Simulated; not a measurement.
input.yaml

```yaml
crystal:
  lattice:
    - [-2.598, -4.499868, 0.0]
    - [7.794, -4.499868, 0.0]
    - [0.0, 0.0, 5.822]
  atoms:
    - { symbol: Ta, position: [-0.0104446, 0.3281296, 0.2450534] }
    - { symbol: Ta, position: [0.0014096, 0.6650054, 0.247595] }
    - { symbol: Ta, position: [0.5001704, 0.5010166, 0.0003349] }
    - { symbol: "N", position: [0.2983741, 0.696345, -0.0006163] }
    - { symbol: O, position: [0.8998883, 0.4943581, 0.0073223] }
    - { symbol: "N", position: [0.3060328, 0.3126869, 0.0037427] }
    - { symbol: Ta, position: [-0.0024733, 0.3339607, 0.7522216] }
    - { symbol: Ta, position: [-0.0153672, 0.6635706, 0.7546039] }
    - { symbol: Ta, position: [0.5055586, 0.4992555, 0.4998446] }
    - { symbol: "N", position: [0.3012577, 0.6933589, 0.4986772] }
    - { symbol: "N", position: [0.8877656, 0.4989504, 0.4994809] }
    - { symbol: "N", position: [0.2995078, 0.2995486, 0.5048415] }
    - { symbol: Ta, position: [0.5029769, 0.8325587, 0.2434503] }
    - { symbol: Ta, position: [0.5069443, 0.169486, 0.257506] }
    - { symbol: Ta, position: [0.0041487, 0.0028258, 0.0037686] }
    - { symbol: "N", position: [0.3970761, -0.0009914, -0.0048998] }
    - { symbol: "N", position: [0.8049767, 0.8059274, 0.0004315] }
    - { symbol: Ta, position: [0.499645, 0.8328718, 0.7529817] }
    - { symbol: Ta, position: [0.4982019, 0.1649402, 0.7463183] }
    - { symbol: Ta, position: [-0.0051388, 0.005301, 0.5017334] }
    - { symbol: "N", position: [0.8039297, 0.2006464, 0.502599] }
    - { symbol: "N", position: [0.4075692, 0.0032795, 0.4960702] }
    - { symbol: "N", position: [0.7892745, 0.8107011, 0.4924666] }
basis:
  ecutwfc: 420.0
kpoints:
  mp_grid: { grid: [3, 2, 3] }
hamiltonian:
  xc: pbe
  pseudopotentials: { kind: paw, paw: { folder: soft_1 } }
scf:
  occupations: { method: fermi_dirac, width: 0.05 }
  lower_state_search: "off"
relax:
  f_tol: 0.03
  max_steps: 60
  adjacent_minimum: "off"
```

Command:

```bash
$ dft run input.yaml --threads 4 --pin off --max-ram 10240MiB --backend cpu --events-out ev --progress --plain --runs-dir out
```

Hardware: 4 threads of Arm Neoverse V2, with other jobs on the host.

Question: Roughly how long does this run take, and how much memory?

Answer: 34 s, with a peak of 1 GiB, for 5 ionic steps.
